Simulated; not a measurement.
# AlGaH (quartet): PBE, r2SCAN, PBE0, B3LYP over vertical spin and charge gaps and displaced geometries, cc-pVTZ

How well do these functionals follow the top wave-function level for AlGaH (quartet) over vertical spin and charge gaps and displaced geometries?

Method: cc-pVTZ, all electrons in the functionals; program: unnamed code, Gaussian basis.

To be run: PBE, r2SCAN, PBE0, B3LYP, at charge 0, quartet; charge 0, doublet; charge 0, sextet; charge 1, triplet; charge 1, quintet; displaced geometry v1; displaced geometry v2.

23 further runs of the same task are left out: 2 for a known fault of the program, 7 that didn't finish, 14 set aside as unsound or not needed.

## Step 1: The system

The geometry is a PBE0/def2-TZVP stationary point (not a proven minimum). No spin-orbit coupling is included. The filled d shell of Ga may be among the frozen orbitals whatever the setting's name suggests; the logs give the count.

3 atoms, charge 0, spin multiplicity 4.

Atoms are counted from 1 here; the program's logs count them from 0.

Bond lengths: Al1–Ga2 2.308 Å, Ga2–H3 1.559 Å. Angles: Al1–Ga2–H3 180.0°.

No dispersion term is added. B3LYP takes the VWN-RPA correlation.

The geometry shown and the zero of energy belong to the point charge 0, quartet. The yardstick, UCCSDT(Q), and other wave-function levels (R restricted, U unrestricted, valence and pair active spaces) come from earlier runs.

## Step 2: PBE, charge 0, quartet

in.yaml

```yaml
crystal:
  periodic: [false, false, false]
  atoms:
    - {symbol: Al, position_ang: [0.000000, 0.000000, 2.058500]}
    - {symbol: Ga, position_ang: [0.000000, 0.000000, -0.249900]}
    - {symbol: H, position_ang: [0.000000, 0.000000, -1.808600]}
basis:
  gaussian: {orbitals: cc-pVTZ}
magnetization: {spin_polarized: true, initial_magnetization: 3}
hamiltonian: {xc: {name: PBE}}
output: {orbitals: {seedname: orbitals}}
```

Started as:

```bash
dft run in.yaml --threads 1 --pin off --events-out ev --progress --plain --max-ram 2393MiB
```

Output:

```text
Functional definition: PBE
  name "PBE"
  cite "Perdew, Burke & Ernzerhof, Phys. Rev. Lett. 77, 3865 (1996) doi:10.1103/PhysRevLett.77.3865"
  parent pbe
  parameter kappa = 0.804
  parameter beta = 0.06672455060314922
  exchange = pbe_x(kappa = kappa, mu = beta*pi^2/3)
  correlation = pbe_c(beta = beta)
696 factors; their error is unknown
mean field evaluation 1: about -58976.6542 eV, gradient 1.7e1 eV
mean field evaluation 2: about -58973.0866 eV, gradient 2.2e1 eV
mean field evaluation 4: about -58978.0699 eV, gradient 8.0e-1 eV
mean field evaluation 8: about -58978.0626 eV, gradient 4.0e-2 eV
mean field -58978.06260914 eV, -2167.4038241191 hartree, gradient 8.0e-5 eV, S^2 3.751386; 0 other end points of the search recorded, 0 dependent functions left out
reference -58978.06264572 eV, -2167.4038254636 hartree; 24, 21 occupied and 67, 70 virtual orbitals, 696 factors
Total energy: -58978.06264572 eV, -2167.4038254636 hartree
```

Wall time 2.2 s (1 thread of Arm Neoverse V1, shared host).

From the report: ⟨S²⟩ of the determinant 3.751 (pure quartet: 3.75).

## Step 3: PBE, charge 0, doublet

Edit in.yaml of step 2 so:

```diff
@@ -8,3 +8,3 @@
   gaussian: {orbitals: cc-pVTZ}
-magnetization: {spin_polarized: true, initial_magnetization: 3}
+magnetization: {spin_polarized: true, initial_magnetization: 1}
 hamiltonian: {xc: {name: PBE}}
```

Launched as before.

Output, shortened:

```text
Functional definition: PBE
  name "PBE"
  cite "Perdew, Burke & Ernzerhof, Phys. Rev. Lett. 77, 3865 (1996) doi:10.1103/PhysRevLett.77.3865"
  parent pbe
[...]
696 factors; their error is unknown
[...]
mean field -58978.36325032 eV, -2167.4148724787 hartree, gradient 9.0e-6 eV, S^2 0.891091; 15 other end points of the search recorded, 0 dependent functions left out
reference -58978.36328463 eV, -2167.4148737396 hartree; 23, 22 occupied and 68, 69 virtual orbitals, 696 factors
Total energy: -58978.36328463 eV, -2167.4148737396 hartree
```

Run time: 20 s. Hardware: 1 thread of Arm Neoverse V1, shared host.

From the report: ⟨S²⟩ of the determinant 0.891 (pure doublet: 0.75).

From charge 0, quartet: -0.301 eV.

## Step 4: PBE, charge 0, sextet

Edit in.yaml of step 3 so:

```diff
@@ -8,3 +8,3 @@
   gaussian: {orbitals: cc-pVTZ}
-magnetization: {spin_polarized: true, initial_magnetization: 1}
+magnetization: {spin_polarized: true, initial_magnetization: 5}
 hamiltonian: {xc: {name: PBE}}
```

Same command.

Output, shortened:

```text
Functional definition: PBE
  name "PBE"
  cite "Perdew, Burke & Ernzerhof, Phys. Rev. Lett. 77, 3865 (1996) doi:10.1103/PhysRevLett.77.3865"
  parent pbe
[...]
696 factors; their error is unknown
[...]
mean field -58972.14353160 eV, -2167.1863020317 hartree, gradient 1.5e-5 eV, S^2 8.752538; 8 other end points of the search recorded, 0 dependent functions left out
reference -58972.14356850 eV, -2167.1863033879 hartree; 25, 20 occupied and 66, 71 virtual orbitals, 696 factors
Total energy: -58972.14356850 eV, -2167.1863033879 hartree
```

Wall time 10 s (1 thread of Arm Neoverse V1, shared host).

From the report: ⟨S²⟩ of the determinant 8.753 (pure sextet: 8.75).

From charge 0, quartet: +5.919 eV.

## Step 5: PBE, charge 1, triplet

Edit in.yaml of step 4 so:

```diff
@@ -8,3 +8,4 @@
   gaussian: {orbitals: cc-pVTZ}
-magnetization: {spin_polarized: true, initial_magnetization: 5}
+total_charge: 1
+magnetization: {spin_polarized: true, initial_magnetization: 2}
 hamiltonian: {xc: {name: PBE}}
```

Launched as before.

Output, shortened:

```text
Functional definition: PBE
  name "PBE"
  cite "Perdew, Burke & Ernzerhof, Phys. Rev. Lett. 77, 3865 (1996) doi:10.1103/PhysRevLett.77.3865"
  parent pbe
[...]
696 factors; their error is unknown
[...]
mean field -58971.03903369 eV, -2167.1457124821 hartree, gradient 3.2e-5 eV, S^2 2.002940; 4 other end points of the search recorded, 0 dependent functions left out
reference -58971.03907515 eV, -2167.1457140057 hartree; 23, 21 occupied and 68, 70 virtual orbitals, 696 factors
Total energy: -58971.03907515 eV, -2167.1457140057 hartree
```

It took 7 s on 1 thread of Arm Neoverse V1, shared host.

From the report: ⟨S²⟩ of the determinant 2.003 (pure triplet: 2.00).

From charge 0, quartet: +7.024 eV.

## Step 6: PBE, charge 1, quintet

Edit in.yaml of step 5 so:

```diff
@@ -9,3 +9,3 @@
 total_charge: 1
-magnetization: {spin_polarized: true, initial_magnetization: 2}
+magnetization: {spin_polarized: true, initial_magnetization: 4}
 hamiltonian: {xc: {name: PBE}}
```

Same command.

Output, shortened:

```text
Functional definition: PBE
  name "PBE"
  cite "Perdew, Burke & Ernzerhof, Phys. Rev. Lett. 77, 3865 (1996) doi:10.1103/PhysRevLett.77.3865"
  parent pbe
[...]
696 factors; their error is unknown
[...]
mean field -58967.20798854 eV, -2167.0049241697 hartree, gradient 1.0e-5 eV, S^2 6.003925; 0 other end points of the search recorded, 0 dependent functions left out
reference -58967.20802992 eV, -2167.0049256903 hartree; 24, 20 occupied and 67, 71 virtual orbitals, 696 factors
Total energy: -58967.20802992 eV, -2167.0049256903 hartree
```

It took 2.6 s on 1 thread of Arm Neoverse V1, shared host.

From the report: ⟨S²⟩ of the determinant 6.004 (pure quintet: 6.00).

From charge 0, quartet: +10.855 eV.

## Step 7: PBE, displaced geometry v1

in.yaml

```yaml
crystal:
  periodic: [false, false, false]
  atoms:
    - {symbol: Al, position_ang: [-0.015433, -0.009008, 2.080140]}
    - {symbol: Ga, position_ang: [-0.016266, -0.025151, -0.239413]}
    - {symbol: H, position_ang: [0.031698, 0.034159, -1.840727]}
basis:
  gaussian: {orbitals: cc-pVTZ}
magnetization: {spin_polarized: true, initial_magnetization: 3}
hamiltonian: {xc: {name: PBE}}
output: {orbitals: {seedname: orbitals}}
```

Launched as before.

Output, shortened:

```text
Functional definition: PBE
  name "PBE"
  cite "Perdew, Burke & Ernzerhof, Phys. Rev. Lett. 77, 3865 (1996) doi:10.1103/PhysRevLett.77.3865"
  parent pbe
[...]
696 factors; their error is unknown
[...]
mean field -58978.05744757 eV, -2167.4036344352 hartree, gradient 1.3e-5 eV, S^2 3.751440; 0 other end points of the search recorded, 0 dependent functions left out
reference -58978.05748422 eV, -2167.4036357818 hartree; 24, 21 occupied and 67, 70 virtual orbitals, 696 factors
Total energy: -58978.05748422 eV, -2167.4036357818 hartree
```

It took 2.6 s on 1 thread of Arm Neoverse V1, shared host.

From the report: ⟨S²⟩ of the determinant 3.751 (pure quartet: 3.75).

From charge 0, quartet: +0.005 eV.

## Step 8: PBE, displaced geometry v2

in.yaml

```yaml
crystal:
  periodic: [false, false, false]
  atoms:
    - {symbol: Al, position_ang: [0.084376, 0.005225, 2.053498]}
    - {symbol: Ga, position_ang: [-0.080498, 0.013599, -0.243309]}
    - {symbol: H, position_ang: [-0.003878, -0.018825, -1.810189]}
basis:
  gaussian: {orbitals: cc-pVTZ}
magnetization: {spin_polarized: true, initial_magnetization: 3}
hamiltonian: {xc: {name: PBE}}
output: {orbitals: {seedname: orbitals}}
```

Launched as before.

Output, shortened:

```text
Functional definition: PBE
  name "PBE"
  cite "Perdew, Burke & Ernzerhof, Phys. Rev. Lett. 77, 3865 (1996) doi:10.1103/PhysRevLett.77.3865"
  parent pbe
[...]
696 factors; their error is unknown
[...]
mean field -58978.05535919 eV, -2167.4035576884 hartree, gradient 8.1e-5 eV, S^2 3.751409; 0 other end points of the search recorded, 0 dependent functions left out
reference -58978.05539562 eV, -2167.4035590271 hartree; 24, 21 occupied and 67, 70 virtual orbitals, 696 factors
Total energy: -58978.05539562 eV, -2167.4035590271 hartree
```

Run time: 2.3 s. Hardware: 1 thread of Arm Neoverse V1, shared host.

From the report: ⟨S²⟩ of the determinant 3.751 (pure quartet: 3.75).

From charge 0, quartet: +0.007 eV.

## Step 9: r2SCAN, charge 0, quartet

in.yaml

```yaml
crystal:
  periodic: [false, false, false]
  atoms:
    - {symbol: Al, position_ang: [0.000000, 0.000000, 2.058500]}
    - {symbol: Ga, position_ang: [0.000000, 0.000000, -0.249900]}
    - {symbol: H, position_ang: [0.000000, 0.000000, -1.808600]}
basis:
  gaussian: {orbitals: cc-pVTZ}
magnetization: {spin_polarized: true, initial_magnetization: 3}
hamiltonian: {xc: {name: r2SCAN}}
output: {forces: true}
```

Launched as before.

Output:

```text
Functional definition: r2SCAN
  name "r2SCAN"
  cite "Furness, Kaplan, Ning, Perdew & Sun, J. Phys. Chem. Lett. 11, 8208 (2020) doi:10.1021/acs.jpclett.0c02405"
  cite "Furness, Kaplan, Ning, Perdew & Sun, J. Phys. Chem. Lett. 11, 9248 (2020) doi:10.1021/acs.jpclett.0c03077"
  parent r2scan
  parameter k0 = 0.174
  parameter k1 = 0.065
  parameter a1 = 4.9479
  exchange = r2scan_x(k0 = k0, k1 = k1, a1 = a1)
  correlation = r2scan_c
696 factors; their error is unknown
mean field evaluation 1: about -58987.6357 eV, gradient 1.4e1 eV
mean field evaluation 2: about -58985.3553 eV, gradient 1.7e1 eV
mean field evaluation 4: about -58988.7693 eV, gradient 9.4e-1 eV
mean field evaluation 8: about -58988.7596 eV, gradient 4.3e-2 eV
mean field evaluation 16: about -58988.7597 eV, gradient 7.1e-5 eV
mean field -58988.75965798 eV, -2167.7969334133 hartree, gradient 7.1e-5 eV, S^2 3.754728; 0 other end points of the search recorded, 0 dependent functions left out
the calculation of the forces begins
reference -58988.75967356 eV, -2167.7969339859 hartree; 24, 21 occupied and 67, 70 virtual orbitals, 696 factors
Total energy: -58988.75967356 eV, -2167.7969339859 hartree
Atom 0 at     0.000000     0.000000     2.058500 Å, force    -0.000000     0.000000     0.015018 eV/Å
Atom 1 at     0.000000     0.000000    -0.249900 Å, force     0.000000    -0.000000    -0.107803 eV/Å
Atom 2 at     0.000000     0.000000    -1.808600 Å, force    -0.000000     0.000000     0.092785 eV/Å
Dipole moment:    -0.000000     0.000000     0.138385 e Å
```

It took 8.5 s on 1 thread of Arm Neoverse V1, shared host.

From the report: ⟨S²⟩ of the determinant 3.755 (pure quartet: 3.75).

## Step 10: r2SCAN, charge 0, doublet

Edit in.yaml of step 9 so:

```diff
@@ -8,3 +8,3 @@
   gaussian: {orbitals: cc-pVTZ}
-magnetization: {spin_polarized: true, initial_magnetization: 3}
+magnetization: {spin_polarized: true, initial_magnetization: 1}
 hamiltonian: {xc: {name: r2SCAN}}
```

Launched as before.

Output:

```text
Functional definition: r2SCAN
  name "r2SCAN"
  cite "Furness, Kaplan, Ning, Perdew & Sun, J. Phys. Chem. Lett. 11, 8208 (2020) doi:10.1021/acs.jpclett.0c02405"
  cite "Furness, Kaplan, Ning, Perdew & Sun, J. Phys. Chem. Lett. 11, 9248 (2020) doi:10.1021/acs.jpclett.0c03077"
  parent r2scan
  parameter k0 = 0.174
  parameter k1 = 0.065
  parameter a1 = 4.9479
  exchange = r2scan_x(k0 = k0, k1 = k1, a1 = a1)
  correlation = r2scan_c
696 factors; their error is unknown
mean field evaluation 1: about -58988.1905 eV, gradient 1.3e1 eV
mean field evaluation 2: about -58988.4031 eV, gradient 1.3e1 eV
mean field evaluation 4: about -58988.8693 eV, gradient 3.0e-1 eV
mean field evaluation 8: about -58988.8546 eV, gradient 1.4e-2 eV
mean field evaluation 16: about -58988.8546 eV, gradient 3.4e-5 eV
mean field evaluation 32: about -58988.4005 eV, gradient 1.3e1 eV
mean field evaluation 64: about -58988.1905 eV, gradient 1.3e1 eV
mean field evaluation 96: about -58988.8546 eV, gradient 2.6e-4 eV
mean field evaluation 128: about -58987.4364 eV, gradient 5.5e0 eV
mean field -58988.93662439 eV, -2167.8034368091 hartree, gradient 1.3e-5 eV, S^2 1.256190; 17 other end points of the search recorded, 0 dependent functions left out
the calculation of the forces begins
reference -58988.93664021 eV, -2167.8034373905 hartree; 23, 22 occupied and 68, 69 virtual orbitals, 696 factors
WARN: the results are in doubt because the forces break the atoms' symmetry
Total energy: -58988.93664021 eV, -2167.8034373905 hartree
Atom 0 at     0.000000     0.000000     2.058500 Å, force    -0.004693     0.000000     1.849944 eV/Å
Atom 1 at     0.000000     0.000000    -0.249900 Å, force     0.011644    -0.000000    -1.539666 eV/Å
Atom 2 at     0.000000     0.000000    -1.808600 Å, force    -0.006951     0.000000    -0.310278 eV/Å
Dipole moment:    -0.008252     0.000000    -0.157422 e Å
In doubt: the forces break the atoms' symmetry
```

Run time: 54 s. Hardware: 1 thread of Arm Neoverse V1, shared host.

From the report: ⟨S²⟩ of the determinant 1.256 (pure doublet: 0.75). The determinant is far from a pure spin state, so its energy mixes those of several spin states (harmless only where they are near-degenerate, as at dissociation). The program marks this result as in doubt; its last lines say why.

From charge 0, quartet: -0.177 eV.

## Step 11: r2SCAN, charge 0, sextet

Edit in.yaml of step 10 so:

```diff
@@ -8,4 +8,3 @@
   gaussian: {orbitals: cc-pVTZ}
-magnetization: {spin_polarized: true, initial_magnetization: 1}
+magnetization: {spin_polarized: true, initial_magnetization: 5}
 hamiltonian: {xc: {name: r2SCAN}}
-output: {forces: true}
```

The command is unchanged.

Output, shortened:

```text
Functional definition: r2SCAN
  name "r2SCAN"
  cite "Furness, Kaplan, Ning, Perdew & Sun, J. Phys. Chem. Lett. 11, 8208 (2020) doi:10.1021/acs.jpclett.0c02405"
  cite "Furness, Kaplan, Ning, Perdew & Sun, J. Phys. Chem. Lett. 11, 9248 (2020) doi:10.1021/acs.jpclett.0c03077"
  parent r2scan
[...]
696 factors; their error is unknown
[...]
mean field -58983.04180061 eV, -2167.5868060307 hartree, gradient 5.8e-5 eV, S^2 8.754866; 6 other end points of the search recorded, 0 dependent functions left out
reference -58983.04181549 eV, -2167.5868065776 hartree; 25, 20 occupied and 66, 71 virtual orbitals, 696 factors
Total energy: -58983.04181549 eV, -2167.5868065776 hartree
```

Wall time 20 s (1 thread of Arm Neoverse V1, shared host).

From the report: ⟨S²⟩ of the determinant 8.755 (pure sextet: 8.75).

From charge 0, quartet: +5.718 eV.

## Step 12: r2SCAN, charge 1, triplet

Edit in.yaml of step 11 so:

```diff
@@ -8,3 +8,5 @@
   gaussian: {orbitals: cc-pVTZ}
-magnetization: {spin_polarized: true, initial_magnetization: 5}
+total_charge: 1
+magnetization: {spin_polarized: true, initial_magnetization: 2}
 hamiltonian: {xc: {name: r2SCAN}}
+output: {forces: true}
```

The command is unchanged.

Output:

```text
Functional definition: r2SCAN
  name "r2SCAN"
  cite "Furness, Kaplan, Ning, Perdew & Sun, J. Phys. Chem. Lett. 11, 8208 (2020) doi:10.1021/acs.jpclett.0c02405"
  cite "Furness, Kaplan, Ning, Perdew & Sun, J. Phys. Chem. Lett. 11, 9248 (2020) doi:10.1021/acs.jpclett.0c03077"
  parent r2scan
  parameter k0 = 0.174
  parameter k1 = 0.065
  parameter a1 = 4.9479
  exchange = r2scan_x(k0 = k0, k1 = k1, a1 = a1)
  correlation = r2scan_c
696 factors; their error is unknown
mean field evaluation 1: about -58980.1136 eV, gradient 1.2e1 eV
mean field evaluation 2: about -58978.3294 eV, gradient 1.5e1 eV
mean field evaluation 4: about -58981.6555 eV, gradient 1.7e0 eV
mean field evaluation 8: about -58981.6493 eV, gradient 2.7e-2 eV
mean field evaluation 16: about -58981.6493 eV, gradient 6.3e-6 eV
mean field -58981.64931254 eV, -2167.5356330380 hartree, gradient 6.7e-6 eV, S^2 2.008384; 1 other end points of the search recorded, 0 dependent functions left out
the calculation of the forces begins
reference -58981.64932964 eV, -2167.5356336663 hartree; 23, 21 occupied and 68, 70 virtual orbitals, 696 factors
Total energy: -58981.64932964 eV, -2167.5356336663 hartree
Atom 0 at     0.000000     0.000000     2.058500 Å, force    -0.000000     0.000000     1.534095 eV/Å
Atom 1 at     0.000000     0.000000    -0.249900 Å, force     0.000000    -0.000000    -1.759739 eV/Å
Atom 2 at     0.000000     0.000000    -1.808600 Å, force    -0.000000     0.000000     0.225644 eV/Å
Dipole moment:     0.000000     0.000000     0.643405 e Å
```

Wall time 10 s (1 thread of Arm Neoverse V1, shared host).

From the report: ⟨S²⟩ of the determinant 2.008 (pure triplet: 2.00).

From charge 0, quartet: +7.110 eV.

## Step 13: r2SCAN, charge 1, quintet

Edit in.yaml of step 12 so:

```diff
@@ -9,4 +9,3 @@
 total_charge: 1
-magnetization: {spin_polarized: true, initial_magnetization: 2}
+magnetization: {spin_polarized: true, initial_magnetization: 4}
 hamiltonian: {xc: {name: r2SCAN}}
-output: {forces: true}
```

Launched as before.

Output, shortened:

```text
Functional definition: r2SCAN
  name "r2SCAN"
  cite "Furness, Kaplan, Ning, Perdew & Sun, J. Phys. Chem. Lett. 11, 8208 (2020) doi:10.1021/acs.jpclett.0c02405"
  cite "Furness, Kaplan, Ning, Perdew & Sun, J. Phys. Chem. Lett. 11, 9248 (2020) doi:10.1021/acs.jpclett.0c03077"
  parent r2scan
[...]
696 factors; their error is unknown
[...]
mean field -58978.05590304 eV, -2167.4035776747 hartree, gradient 1.9e-5 eV, S^2 6.008018; 0 other end points of the search recorded, 0 dependent functions left out
reference -58978.05591978 eV, -2167.4035782897 hartree; 24, 20 occupied and 67, 71 virtual orbitals, 696 factors
Total energy: -58978.05591978 eV, -2167.4035782897 hartree
```

Wall time 7.5 s (1 thread of Arm Neoverse V1, shared host).

From the report: ⟨S²⟩ of the determinant 6.008 (pure quintet: 6.00).

From charge 0, quartet: +10.704 eV.

## Step 14: r2SCAN, displaced geometry v1

in.yaml

```yaml
crystal:
  periodic: [false, false, false]
  atoms:
    - {symbol: Al, position_ang: [-0.015433, -0.009008, 2.080140]}
    - {symbol: Ga, position_ang: [-0.016266, -0.025151, -0.239413]}
    - {symbol: H, position_ang: [0.031698, 0.034159, -1.840727]}
basis:
  gaussian: {orbitals: cc-pVTZ}
magnetization: {spin_polarized: true, initial_magnetization: 3}
hamiltonian: {xc: {name: r2SCAN}}
```

Launched as before.

Output, shortened:

```text
Functional definition: r2SCAN
  name "r2SCAN"
  cite "Furness, Kaplan, Ning, Perdew & Sun, J. Phys. Chem. Lett. 11, 8208 (2020) doi:10.1021/acs.jpclett.0c02405"
  cite "Furness, Kaplan, Ning, Perdew & Sun, J. Phys. Chem. Lett. 11, 9248 (2020) doi:10.1021/acs.jpclett.0c03077"
  parent r2scan
[...]
696 factors; their error is unknown
[...]
mean field -58988.74128668 eV, -2167.7962582806 hartree, gradient 4.9e-5 eV, S^2 3.755010; 0 other end points of the search recorded, 0 dependent functions left out
reference -58988.74130223 eV, -2167.7962588520 hartree; 24, 21 occupied and 67, 70 virtual orbitals, 696 factors
Total energy: -58988.74130223 eV, -2167.7962588520 hartree
```

It took 8 s on 1 thread of Arm Neoverse V1, shared host.

From the report: ⟨S²⟩ of the determinant 3.755 (pure quartet: 3.75).

From charge 0, quartet: +0.018 eV.

## Step 15: r2SCAN, displaced geometry v2

in.yaml

```yaml
crystal:
  periodic: [false, false, false]
  atoms:
    - {symbol: Al, position_ang: [0.084376, 0.005225, 2.053498]}
    - {symbol: Ga, position_ang: [-0.080498, 0.013599, -0.243309]}
    - {symbol: H, position_ang: [-0.003878, -0.018825, -1.810189]}
basis:
  gaussian: {orbitals: cc-pVTZ}
magnetization: {spin_polarized: true, initial_magnetization: 3}
hamiltonian: {xc: {name: r2SCAN}}
output: {forces: true}
```

Same command.

Output:

```text
Functional definition: r2SCAN
  name "r2SCAN"
  cite "Furness, Kaplan, Ning, Perdew & Sun, J. Phys. Chem. Lett. 11, 8208 (2020) doi:10.1021/acs.jpclett.0c02405"
  cite "Furness, Kaplan, Ning, Perdew & Sun, J. Phys. Chem. Lett. 11, 9248 (2020) doi:10.1021/acs.jpclett.0c03077"
  parent r2scan
  parameter k0 = 0.174
  parameter k1 = 0.065
  parameter a1 = 4.9479
  exchange = r2scan_x(k0 = k0, k1 = k1, a1 = a1)
  correlation = r2scan_c
696 factors; their error is unknown
mean field evaluation 1: about -58987.6315 eV, gradient 1.4e1 eV
mean field evaluation 2: about -58985.3926 eV, gradient 1.7e1 eV
mean field evaluation 4: about -58988.7596 eV, gradient 9.4e-1 eV
mean field evaluation 8: about -58988.7508 eV, gradient 4.4e-2 eV
mean field evaluation 16: about -58988.7508 eV, gradient 1.1e-4 eV
mean field -58988.75084433 eV, -2167.7966095178 hartree, gradient 5.4e-5 eV, S^2 3.754830; 0 other end points of the search recorded, 0 dependent functions left out
the calculation of the forces begins
reference -58988.75085987 eV, -2167.7966100887 hartree; 24, 21 occupied and 67, 70 virtual orbitals, 696 factors
Total energy: -58988.75085987 eV, -2167.7966100887 hartree
Atom 0 at     0.084376     0.005225     2.053498 Å, force    -0.040628     0.009220     0.094721 eV/Å
Atom 1 at    -0.080498     0.013599    -0.243309 Å, force     0.121159    -0.027900    -0.319864 eV/Å
Atom 2 at    -0.003878    -0.018825    -1.810189 Å, force    -0.080531     0.018680     0.225143 eV/Å
Dipole moment:     0.011922    -0.000860     0.142568 e Å
```

It took 9 s on 1 thread of Arm Neoverse V1, shared host.

From the report: ⟨S²⟩ of the determinant 3.755 (pure quartet: 3.75).

From charge 0, quartet: +0.009 eV.

(Part 1 of 3 ends here.)
